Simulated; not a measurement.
# HgI2: a point defect seen from the nuclei (O on an I site), part 2 of 3

Aim: the field gradients at and around a point defect: O on an I site in HgI2, cell charge -1. The cell is a supercell built from a computed entry of the Materials Project. Planned: a single point, then a relaxation, then a check of ecutrho_ratio with shift.

DFT, PBE, plane-wave PAW, default files, scalar-relativistic, as far as a step names no other. Earlier steps stand in the parts before.

### Step 3. Ions relaxed

The input, input.yaml:

```yaml
crystal:
  lattice:
    - [8.9912094, 0.0, 0.0]
    - [0.0, 8.9912094, 0.0]
    - [0.0, 0.0, 12.70644701]
  atoms:
    - { symbol: Hg, position: [0.25118827, 0.5, 0.87531158] }
    - { symbol: Hg, position: [0.5, 0.74881173, 0.12468842] }
    - { symbol: Hg, position: [0.75118827, 0.0, 0.62468842] }
    - { symbol: Hg, position: [0.5, 0.25118827, 0.12468842] }
    - { symbol: Hg, position: [0.74881173, 0.5, 0.87531158] }
    - { symbol: Hg, position: [0.0, 0.75118827, 0.37531158] }
    - { symbol: Hg, position: [0.0, 0.24881173, 0.37531158] }
    - { symbol: Hg, position: [0.24881173, 0.0, 0.62468842] }
    - { symbol: O, position: [0.0, 0.0, 0.7616747] }
    - { symbol: I, position: [0.5, 0.0, 0.26121045] }
    - { symbol: I, position: [0.23898606, 0.76101394, 0.0] }
    - { symbol: I, position: [0.73898606, 0.26101394, 0.5] }
    - { symbol: I, position: [0.0, 0.0, 0.2383253] }
    - { symbol: I, position: [0.26101394, 0.26101394, 0.5] }
    - { symbol: I, position: [0.26101394, 0.73898606, 0.5] }
    - { symbol: I, position: [0.5, 0.0, 0.76121045] }
    - { symbol: I, position: [0.5, 0.5, 0.2616747] }
    - { symbol: I, position: [0.73898606, 0.73898606, 0.5] }
    - { symbol: I, position: [0.5, 0.5, 0.7383253] }
    - { symbol: I, position: [0.0, 0.5, 0.23878955] }
    - { symbol: I, position: [0.23898606, 0.23898606, 0.0] }
    - { symbol: I, position: [0.76101394, 0.76101394, 0.0] }
    - { symbol: I, position: [0.76101394, 0.23898606, 0.0] }
    - { symbol: I, position: [0.0, 0.5, 0.73878955] }
total_charge: -1
kpoints:
  mp_grid: { grid: [2, 2, 2] }
scf:
  occupations: { method: fermi_dirac, width: 0.01 }
hamiltonian:
  xc: pbe
  pseudopotentials: { kind: paw }
output:
  forces: true
  stress: true
  populations: true
  efg:
    quadrupole_moments_barn: { Hg: 0.387, O: -0.02558, I: -0.68822 }
    contact_densities: true
  write_density: true
  write_potential: true
  elf: true
  volumetric_format: npy
relax:
  f_tol: 0.03
  max_steps: 40
```

Run with:

```console
dft run input.yaml --threads 4 --pin off --max-ram 8192MiB --backend cpu --events-out ev --progress --plain --runs-dir out
```

The log of the run:

```text
Warning: output.stress: scf.convergence.dr2_threshold = 1e-7 eV (the SCF's general default) is looser than the 2.4e-9 eV advised for a printed stress (1e-10 eV for each atom of the cell: 24). What an SCF threshold leaves in a stress goes as its square root, and in the free energy as the threshold itself, and one threshold admits the most on a small cell: of the crystals measured, under no hybrid functional and no lock of the moments, on runs that ended without the residual-converged pass, on stresses that held no estimate of that error, the worst erred by over 100 MPa in a component at 1e-7 eV an atom and by under 5 at 1e-10. Every solve of this run answers to scf.convergence.dr2_threshold, and the tensor of one is reported: a single SCF on the reported geometry and on this run's grids (its basis.xc_grid and basis.ecutrho_ratio typed), with scf.convergence.dr2_threshold at 2.4e-9 eV or tighter, prints it and tightens no other solve. Else set scf.convergence.dr2_threshold to 2.4e-9 eV or tighter. The threshold is an SCF's pass mark: one that does not reach it within its budget of iterations ends unconverged, or closes short of it on a stop that the run arms, and scf.convergence.dr2_threshold's page says what that costs each kind of run
Warning: RAYON_NUM_THREADS=4 ignored (pool sized by the plan → 4); use --threads N
I, Hg: output.efg is read without spin–orbit coupling, which moves field gradients at and beside such atoms by some per cent and up to a factor of two; PAW files take it under magnetization.noncollinear and magnetization.spin_orbit
Engine: dft, x86_64-unknown-linux-gnu
Pseudopotentials: kind: paw
Pseudopotential: Hg, paw, valence charge 20, recommended cutoff 420 eV (normal), Hg.paw
Pseudopotential: O, paw, valence charge 6, recommended cutoff 420 eV (normal), O.paw
Pseudopotential: I, paw, valence charge 17, recommended cutoff 420 eV (normal), I.paw
Functional definition: PBE
  parameter kappa = 0.804
  parameter beta = 0.06672455060314922
  exchange = pbe_x(kappa = kappa, mu = beta*pi^2/3)
  correlation = pbe_c(beta = beta)
Crystal: 24 atoms, lattice volume = 1027.213 Å³
Basis set: ecut = 420 eV, 20039 PW (Γ), exchange–correlation on 128×128×180 points (8 copies of the dense FFT grid, shifted against one another)
Bands: 254, of which v1, the nominal top of the filled ones, is band 211 counted from 1 (210 counted from 0)
Symmetry: 4 space group operations
Space group: Pmm2 (ITA 25), of the structure as read, at distance tolerance 1.0e-4 Å
k-points: 8
Non-local potential: Hg, projectors of the file, l = 0: 3, l = 1: 2, l = 2: 2, l = 3: 1
Non-local potential: O, projectors of the file, l = 0: 2, l = 1: 2, l = 2: 1
Non-local potential: I, projectors of the file, l = 0: 2, l = 1: 2, l = 2: 2, l = 3: 2
PAW form: soft (Blöchl's): semilocal exchange-correlation on the pseudo side does not see the compensation charge
PAW one-centre angular grid: Hg, 590 points (default); XC on 64 Gauss nodes
PAW one-centre angular grid: O, 110 points (default); XC on 64 Gauss nodes
PAW one-centre angular grid: I, 590 points (default); XC on 64 Gauss nodes
Initial density: superposition of atomic densities (neutral atoms scaled as one to the charged cell's electrons: chi_scale 0, normalization atom), corrected by the library's trained network
Initial wavefunctions: pseudopotential atomic-orbital guess
Functional: x = pbe(κ = 0.804, μ = 0.2195149727645171), c = pbe(β = 0.06672455060314922)
SCF iter   1: F=—  HF=-223765.986936 eV  |F-HF|=—  |Δ(HF+E_count)|=         —  Δρ=1.59e-2  dr2=5.14e0  ethr=1.77e-3  ⟨swp⟩=7.5  Hψ=8629  notcnv=0  defer=111
preconditioner: auto → Resta (q_TF=auto, 2.352 Å⁻¹)  ε∞=3.6  [insulator: Δε(μ)=0.996 eV  Ē_g=10.330 eV  σ=0.010 eV  W_gap=1.00  n_scr=228 (ndim 8)  ℏωp=16.7 eV  f_vac=0.233  D(μ)=0.00/eV (n_scr^D=0)  ε∞_Penn≈3.6]
SCF iter   2: F=—  HF=-223769.039377 eV  |F-HF|=—  |Δ(HF+E_count)|=    3.05e0  Δρ=7.15e-2  dr2=1.04e2  ethr=1.22e-3  ⟨swp⟩=3.5  Hψ=3188  notcnv=0  defer=280  recentre
preconditioner: auto → LDOS  [insulator: Δε(μ)=0.026 eV  Ē_g=10.452 eV  σ=0.010 eV  W_gap=0.58  n_scr=228 (ndim 8)  ℏωp=16.7 eV  f_vac=0.233  D(μ)=8.55/eV (n_scr^D=36)  ε∞_Penn≈3.6  β→1.0]
SCF iter   3: F=—  HF=-223765.738082 eV  |F-HF|=—  |Δ(HF+E_count)|=    3.30e0  Δρ=1.33e-2  dr2=3.81e0  ethr=1.22e-3  ⟨swp⟩=3.0  Hψ=3276  notcnv=0  defer=191
SCF iter   4: F=—  HF=-223765.358182 eV  |F-HF|=—  |Δ(HF+E_count)|=   3.80e-1  Δρ=8.58e-3  dr2=1.60e0  ethr=9.02e-4  ⟨swp⟩=1.9  Hψ=2369  notcnv=0  defer=272
SCF iter   5: F=—  HF=-223765.202992 eV  |F-HF|=—  |Δ(HF+E_count)|=   1.55e-1  Δρ=5.26e-3  dr2=5.21e-1  ethr=3.79e-4  ⟨swp⟩=2.4  Hψ=3247  notcnv=0  defer=280
SCF iter   6: F=—  HF=-223765.196943 eV  |F-HF|=—  |Δ(HF+E_count)|=   6.05e-3  Δρ=5.16e-3  dr2=4.99e-1  ethr=1.24e-4  ⟨swp⟩=2.0  Hψ=2367  notcnv=0  defer=280
SCF iter   7: F=—  HF=-223765.165734 eV  |F-HF|=—  |Δ(HF+E_count)|=   3.12e-2  Δρ=2.18e-3  dr2=7.55e-2  ethr=1.18e-4  ⟨swp⟩=2.0  Hψ=1835  notcnv=0  defer=280
SCF iter   8: F=—  HF=-223765.158300 eV  |F-HF|=—  |Δ(HF+E_count)|=   7.43e-3  Δρ=8.37e-4  dr2=1.00e-2  ethr=1.79e-5  ⟨swp⟩=2.0  Hψ=3238  notcnv=0  defer=280
SCF iter   9: F=—  HF=-223765.158748 eV  |F-HF|=—  |Δ(HF+E_count)|=   4.47e-4  Δρ=1.25e-3  dr2=2.03e-2  ethr=2.38e-6  ⟨swp⟩=2.0  Hψ=2641  notcnv=0  defer=280
SCF iter  10: F=—  HF=-223765.159185 eV  |F-HF|=—  |Δ(HF+E_count)|=   4.38e-4  Δρ=8.32e-4  dr2=9.80e-3  ethr=2.38e-6  ⟨swp⟩=2.0  Hψ=2636  notcnv=0  defer=280
SCF iter  11: F=—  HF=-223765.158622 eV  |F-HF|=—  |Δ(HF+E_count)|=   5.63e-4  Δρ=6.03e-4  dr2=5.21e-3  ethr=2.32e-6  ⟨swp⟩=1.6  Hψ=1757  notcnv=0  defer=280
SCF iter  12: F=—  HF=-223765.158299 eV  |F-HF|=—  |Δ(HF+E_count)|=   3.23e-4  Δρ=2.41e-4  dr2=8.47e-4  ethr=1.23e-6  ⟨swp⟩=2.0  Hψ=1760  notcnv=0  defer=280
SCF iter  13: F=—  HF=-223765.158282 eV  |F-HF|=—  |Δ(HF+E_count)|=   1.72e-5  Δρ=1.78e-4  dr2=4.61e-4  ethr=2.01e-7  ⟨swp⟩=2.0  Hψ=2585  notcnv=0  defer=280
SCF iter  14: F=-223765.158268 eV  HF=-223765.158268 eV  |F-HF|=1.99e-7  |Δ(HF+E_count)|=   1.41e-5  Δρ=5.07e-6  dr2=3.47e-7  ethr=5.33e-9  ⟨swp⟩=10.0  Hψ=13134  notcnv=0
SCF 1 converged in 14 iterations: F = -223765.158268 eV  dr2 = 3.47e-7
relax step   1: F+E_penalty+E_count = -223765.15826800 eV  Δ(F+E_penalty+E_count) = +0.000e0 eV  max|allowed force component| = 1.760e0 eV/Å  Δτ_max = 0.0000 Å  (14 SCF iters, dr2 threshold 2.25e-5 eV, accepted)
[... 14 lines left out ...]
relax step   2: F+E_penalty+E_count = -223766.16616919 eV  Δ(F+E_penalty+E_count) = -1.008e0 eV  max|allowed force component| = 1.839e0 eV/Å  Δτ_max = 0.1987 Å  (8 SCF iters, dr2 threshold 1.00e-4 eV, accepted)
[... 8 lines left out ...]
relax step   3: F+E_penalty+E_count = -223767.10646684 eV  Δ(F+E_penalty+E_count) = -9.403e-1 eV  max|allowed force component| = 1.203e0 eV/Å  Δτ_max = 0.1982 Å  (6 SCF iters, dr2 threshold 1.00e-4 eV, accepted)
[... 8 lines left out ...]
relax step   4: F+E_penalty+E_count = -223767.36869502 eV  Δ(F+E_penalty+E_count) = -2.622e-1 eV  max|allowed force component| = 8.414e-1 eV/Å  Δτ_max = 0.1949 Å  (6 SCF iters, dr2 threshold 1.00e-4 eV, accepted)
[... 8 lines left out ...]
relax step   5: F+E_penalty+E_count = -223767.44300783 eV  Δ(F+E_penalty+E_count) = -7.431e-2 eV  max|allowed force component| = 1.232e-1 eV/Å  Δτ_max = 0.1937 Å  (6 SCF iters, dr2 threshold 1.00e-4 eV, accepted)
[... 9 lines left out ...]
relax step   6: F+E_penalty+E_count = -223767.45723714 eV  Δ(F+E_penalty+E_count) = -1.423e-2 eV  max|allowed force component| = 7.196e-2 eV/Å  Δτ_max = 0.0755 Å  (7 SCF iters, dr2 threshold 9.48e-7 eV, accepted)
[... 9 lines left out ...]
relax step   7: F+E_penalty+E_count = -223767.45876980 eV  Δ(F+E_penalty+E_count) = -1.533e-3 eV  max|allowed force component| = 1.009e-2 eV/Å  Δτ_max = 0.0199 Å  (7 SCF iters, accepted)
NSCF: frozen V_eff on 8 k-points
the band table was solved once a step of the walk had ended and its energy, with any forces and stress, was formed, with the checks that follow a solve (9018 applications of the Hamiltonian). They found nothing against the state; the energy, forces and stress were not computed again (output.eigenvalues in the input reference)
SCF converged after 7 iterations
Free energy (F): -223767.458770 eV
Harris-Foulkes:  -223767.458770 eV  (|F-HF|=3.49e-8)
Internal energy: -223767.458770 eV  (E = F + TS)
E sigma→0 (E₀):  -223767.458770 eV
Fermi energy:    5.064197 eV
--- Per-component energies (eV) ---
[... 15 lines left out ...]
--- Forces (eV/Å), atoms counted from 1 ---
  atom   1  Hg     0.00235370     0.00000000    -0.00312366
  atom   2  Hg    -0.00000000     0.00406581    -0.00531563
  atom   3  Hg     0.01008559     0.00000000    -0.00526205
  atom   4  Hg    -0.00000000    -0.00406581    -0.00531563
  atom   5  Hg    -0.00235370     0.00000000    -0.00312366
  atom   6  Hg     0.00000000    -0.00195311     0.00157963
[... 18 lines left out ...]
  max |Σ_I F_I| component: 6.64e-6 eV/Å
--- Stress (GPa, compression-positive) ---
        0.232976       0.000000       0.000000
        0.000000       0.486423       0.000000
        0.000000       0.000000       0.381797
  P = ⅓ Tr σ = 0.3671 GPa (3.671 kbar)
--- PAW observables at the nuclei: V_zz in 10²¹ V/m², potentials from the cell's mean, atoms counted from 1 ---
  atom   1  Hg V_zz =    +2.078935   η = 0.2365   by run symmetry: allowed   C_q = +19.4539 MHz
            electrostatic potential = -16784.407681 V   contact ρ = 14129160.385355 e/Å³
  atom   2  Hg V_zz =    +2.199944   η = 0.4481   by run symmetry: allowed   C_q = +20.5862 MHz
            electrostatic potential = -16784.394176 V   contact ρ = 14129158.046064 e/Å³
  atom   3  Hg V_zz =   -28.436255   η = 0.2187   by run symmetry: allowed   C_q = -266.0956 MHz
            electrostatic potential = -16785.294405 V   contact ρ = 14129173.798787 e/Å³
  atom   4  Hg V_zz =    +2.199944   η = 0.4481   by run symmetry: allowed   C_q = +20.5862 MHz
            electrostatic potential = -16784.394176 V   contact ρ = 14129158.046064 e/Å³
  atom   5  Hg V_zz =    +2.078935   η = 0.2365   by run symmetry: allowed   C_q = +19.4539 MHz
            electrostatic potential = -16784.407681 V   contact ρ = 14129160.385355 e/Å³
  atom   6  Hg V_zz =    -7.951889   η = 0.9251   by run symmetry: allowed   C_q = -74.4107 MHz
            electrostatic potential = -16784.780761 V   contact ρ = 14129159.115184 e/Å³
  atom   7  Hg V_zz =    -7.951889   η = 0.9251   by run symmetry: allowed   C_q = -74.4107 MHz
            electrostatic potential = -16784.780761 V   contact ρ = 14129159.115184 e/Å³
  atom   8  Hg V_zz =   -28.436255   η = 0.2187   by run symmetry: allowed   C_q = -266.0956 MHz
            electrostatic potential = -16785.294405 V   contact ρ = 14129173.798787 e/Å³
  atom   9  O  V_zz =   -15.881934   η = 0.6017   by run symmetry: allowed   C_q = +9.8233 MHz
            electrostatic potential = -621.416452 V   contact ρ = 2161.250296 e/Å³
  atom  10  I  V_zz =   -56.047733   η = 0.4101   by run symmetry: allowed   C_q = +932.6951 MHz
            electrostatic potential = -8885.855546 V   contact ρ = 1603941.577391 e/Å³
  atom  11  I  V_zz =   -53.863903   η = 0.4507   by run symmetry: allowed   C_q = +896.3538 MHz
            electrostatic potential = -8885.775312 V   contact ρ = 1603939.816361 e/Å³
  atom  12  I  V_zz =   -45.165887   η = 0.8738   by run symmetry: allowed   C_q = +751.6094 MHz
            electrostatic potential = -8886.325256 V   contact ρ = 1603938.126035 e/Å³
  atom  13  I  V_zz =   -47.376865   η = 0.3883   by run symmetry: allowed   C_q = +788.4025 MHz
            electrostatic potential = -8886.217172 V   contact ρ = 1603936.507282 e/Å³
  atom  14  I  V_zz =   -45.165887   η = 0.8738   by run symmetry: allowed   C_q = +751.6094 MHz
            electrostatic potential = -8886.325256 V   contact ρ = 1603938.126035 e/Å³
  atom  15  I  V_zz =   -45.165887   η = 0.8738   by run symmetry: allowed   C_q = +751.6094 MHz
            electrostatic potential = -8886.325256 V   contact ρ = 1603938.126035 e/Å³
  atom  16  I  V_zz =   +54.347668   η = 0.6437   by run symmetry: allowed   C_q = -904.4042 MHz
            electrostatic potential = -8886.487032 V   contact ρ = 1603935.385496 e/Å³
  atom  17  I  V_zz =   -56.338716   η = 0.3779   by run symmetry: allowed   C_q = +937.5374 MHz
            electrostatic potential = -8885.783909 V   contact ρ = 1603940.656277 e/Å³
  atom  18  I  V_zz =   -45.165887   η = 0.8738   by run symmetry: allowed   C_q = +751.6094 MHz
            electrostatic potential = -8886.325256 V   contact ρ = 1603938.126035 e/Å³
  atom  19  I  V_zz =   -56.672935   η = 0.3799   by run symmetry: allowed   C_q = +943.0992 MHz
            electrostatic potential = -8885.793865 V   contact ρ = 1603941.642684 e/Å³
  atom  20  I  V_zz =   -49.553317   η = 0.4338   by run symmetry: allowed   C_q = +824.6210 MHz
            electrostatic potential = -8886.202070 V   contact ρ = 1603936.969534 e/Å³
  atom  21  I  V_zz =   -53.863903   η = 0.4507   by run symmetry: allowed   C_q = +896.3538 MHz
            electrostatic potential = -8885.775312 V   contact ρ = 1603939.816361 e/Å³
  atom  22  I  V_zz =   -53.863903   η = 0.4507   by run symmetry: allowed   C_q = +896.3538 MHz
            electrostatic potential = -8885.775312 V   contact ρ = 1603939.816361 e/Å³
  atom  23  I  V_zz =   -53.863903   η = 0.4507   by run symmetry: allowed   C_q = +896.3538 MHz
            electrostatic potential = -8885.775312 V   contact ρ = 1603939.816361 e/Å³
  atom  24  I  V_zz =   -55.630382   η = 0.4309   by run symmetry: allowed   C_q = +925.7499 MHz
            electrostatic potential = -8885.862826 V   contact ρ = 1603941.331190 e/Å³
--- Band table (eV; the first three rows and the last of 8) ---
[... 4 lines left out ...]
--- Relaxed structure (7 steps of the walk, 7 accepted, 0 SCFs on fresh bases) ---
  F+E_penalty+E_count = -223767.45876980 eV   max|allowed force component| = 1.009e-2 eV/Å
  atoms:
    - { symbol: Hg, position: [0.25107833418289055, 0.5, 0.8686599935033774] }
    - { symbol: Hg, position: [0.5, 0.7493606591419528, 0.11918293524157207] }
    - { symbol: Hg, position: [0.8001589517507836, -7.637030185366232e-20, 0.6566223662165249] }
    - { symbol: Hg, position: [0.5, 0.25063934085804734, 0.11918293524157207] }
    - { symbol: Hg, position: [0.7489216658171096, 0.5, 0.8686599935033773] }
    - { symbol: Hg, position: [2.0020588889067944e-18, 0.7499692774181432, 0.38464677931956215] }
    - { symbol: Hg, position: [2.002058888906795e-18, 0.2500307225818567, 0.38464677931956215] }
    - { symbol: Hg, position: [0.1998410482492165, -7.637030185366232e-20, 0.6566223662165249] }
    - { symbol: O, position: [-5.080592379607567e-18, -7.637030185366232e-20, 0.740915314758116] }
    - { symbol: I, position: [0.5, -7.637030185366232e-20, 0.2573010836891088] }
    - { symbol: I, position: [0.23753259343328562, 0.7626724842753783, -0.00639883783508093] }
    - { symbol: I, position: [0.7375124860336247, 0.24931096687734125, 0.5043590184375313] }
    - { symbol: I, position: [1.8373013126900068e-19, -7.637030185366232e-20, 0.23993431791056014] }
    - { symbol: I, position: [0.2624875139663753, 0.24931096687734125, 0.5043590184375313] }
    - { symbol: I, position: [0.2624875139663753, 0.750689033122659, 0.5043590184375313] }
    - { symbol: I, position: [0.5, -7.637030185366232e-20, 0.7494533991238019] }
    - { symbol: I, position: [0.5, 0.5, 0.25761967135947644] }
    - { symbol: I, position: [0.7375124860336247, 0.750689033122659, 0.5043590184375313] }
    - { symbol: I, position: [0.5, 0.5, 0.7309814053631636] }
    - { symbol: I, position: [5.63208079507919e-19, 0.5, 0.24201099110768245] }
    - { symbol: I, position: [0.23753259343328562, 0.23732751572462174, -0.006398837835080929] }
    - { symbol: I, position: [0.7624674065667145, 0.7626724842753783, -0.006398837835080928] }
    - { symbol: I, position: [0.7624674065667145, 0.23732751572462174, -0.006398837835080928] }
    - { symbol: I, position: [-1.8589874553274523e-18, 0.5, 0.7317189457162184] }
--- Löwdin populations: 24 sites ---
  site symbol       q [e]
[... 24 lines left out ...]
  spilling = 0.004514 (of n_electrons = 422.000000)
```

Wall time 3.5 min (4 threads of an x86-64 CPU, shared host); peak memory 5.2 GiB.

The steps of the relaxation:

```tsv
step	energy change (eV)	largest force component (eV/Å)
1	0.0000	1.760
2	-1.0079	1.839
3	-1.9482	1.203
4	-2.2104	0.841
5	-2.2847	0.123
6	-2.2990	0.072
7	-2.3005	0.010
```

Atom 3 and its like (Hg) moved farthest, 0.599 Å; the mean move was 0.138 Å.

At the end: gap on the mesh 0.91 eV, largest force 0.011 eV/Å, pressure 0.4 GPa.

Beside the values of step 2 (V_zz in 10²¹ V/m²; 9 of 14 rows, with the four largest changes of size):

```tsv
site	atoms	V_zz, PBE	V_zz, PBE relaxed	η, PBE	η, PBE relaxed
O	9	-9.28	-15.88	0.05	0.60
Hg3	3, 8	8.18	-28.4	0.16	0.22
I11	11, 21, 22, …	-53.1	-53.9	0.50	0.45
I16	16	-50.5	54.3	0.60	0.64
I24	24	-56.7	-55.6	0.50	0.43
I12	12, 14, 15, …	-49.1	-45.2	0.56	0.87
Hg1	1, 5	1.93	2.08	0.72	0.24
Hg6	6, 7	3.10	-7.95	0.87	0.93
I13	13	-52.0	-47.4	0.47	0.39
```

Site by site (atoms counted from 1): 12 of 14, those nearest the defect, the farthest of each element and the two largest gradients.

```tsv
site	atoms	distance from the defect (Å)	V_zz (10²¹ V/m²)	η	C_Q (MHz)
O	9	0.00	-15.88	0.60	9.82 (¹⁷O)
Hg3	3, 8	2.09	-28.4	0.22	-266 (²⁰¹Hg)
I11	11, 21, 22, 23	4.41	-53.9	0.45	896 (¹²⁷I)
I12	12, 14, 15, 18	4.43	-45.2	0.87	752 (¹²⁷I)
I16	16	4.50	54.3	0.64	-904 (¹²⁷I)
I24	24	4.50	-55.6	0.43	926 (¹²⁷I)
Hg6	6, 7	5.05	-7.95	0.93	-74.4 (²⁰¹Hg)
Hg1	1, 5	5.29	2.08	0.24	19.5 (²⁰¹Hg)
I13	13	6.34	-47.4	0.39	788 (¹²⁷I)
I19	19	6.36	-56.7	0.38	943 (¹²⁷I)
Hg2	2, 4	6.96	2.20	0.45	20.6 (²⁰¹Hg)
I17	17	8.84	-56.3	0.38	938 (¹²⁷I)
```

Direction of the V_zz axis (Cartesian unit vector):

```tsv
site	atom	x	y	z
Hg1	1	0.79	0.00	0.62
Hg2	2	0.00	0.88	0.48
Hg3	3	0.88	0.00	0.48
O	9	0.00	1.00	0.00
I10	10	1.00	0.00	0.00
I11	11	-0.50	-0.50	0.71
I12	12	0.42	0.66	0.62
I13	13	1.00	0.00	0.00
I16	16	1.00	0.00	0.00
```

The sizes of the gradients above 0.15 moved by 8 % in the median, over a factor of two at the site that moves most (small gradients counted from 0.15; Hg3, 8.18 to -28.4), with a change of sign at Hg3, I16, Hg6.

Density in a lattice plane of the grid's cell (edges 8.99 and 12.71 Å, at 1.000 of the third edge), which holds Hg and O and I.

Ten even steps from ' ' (0.00 e/Å³) to '@' (18.52 e/Å³):
```
                                
                                
                                
                ..              
==..          ::@@::          ..
..    --::      ..      ::--    
    ::%%==              ==%%::  
      ....              ....    
                                
                                
                                
                                
                                
                --              
@@::          ::@@::          ::
--                              
                                
                                
                                
                                
```
Columns run along the first of these edges and rows up along the second, over one cell in 16 and 20 even steps from the bottom left corner. Atoms in the plane (fractional): Hg at (0.80, 0.66), Hg at (0.20, 0.66), O at (1.00, 0.74), I at (0.50, 0.26), I at (0.00, 0.24), I at (0.50, 0.75).

ELF in the same plane.

Ten even steps from '0' (0.00) to '9' (0.83):
```
0000000000000000
0000000252000000
3100005999500001
9710027767720017
4823327474723328
8736527757725637
3258633888336852
0245421232124542
0122210000012221
0000000000000000
0000000000000000
1100000343000001
7640017989710046
6794069757960497
6597079555970795
4796049757940697
8982004777400289
5410000111000014
0000000000000000
0000000000000000
```
Columns run along the first of these edges and rows up along the second, over one cell in 16 and 20 even steps from the bottom left corner. Atoms in the plane (fractional): Hg at (0.80, 0.66), Hg at (0.20, 0.66), O at (1.00, 0.74), I at (0.50, 0.26), I at (0.00, 0.24), I at (0.50, 0.75).

Both are smooth fields of the valence electrons: close to the nuclei they are not physical.

Outside the cores ELF peaks at 0.89 beside O, off the lines to its neighbours, 0.6 Å from O; 0.85 beside I, off the lines to its neighbours, 1.3 Å from I.

[end of part 2 of 3]
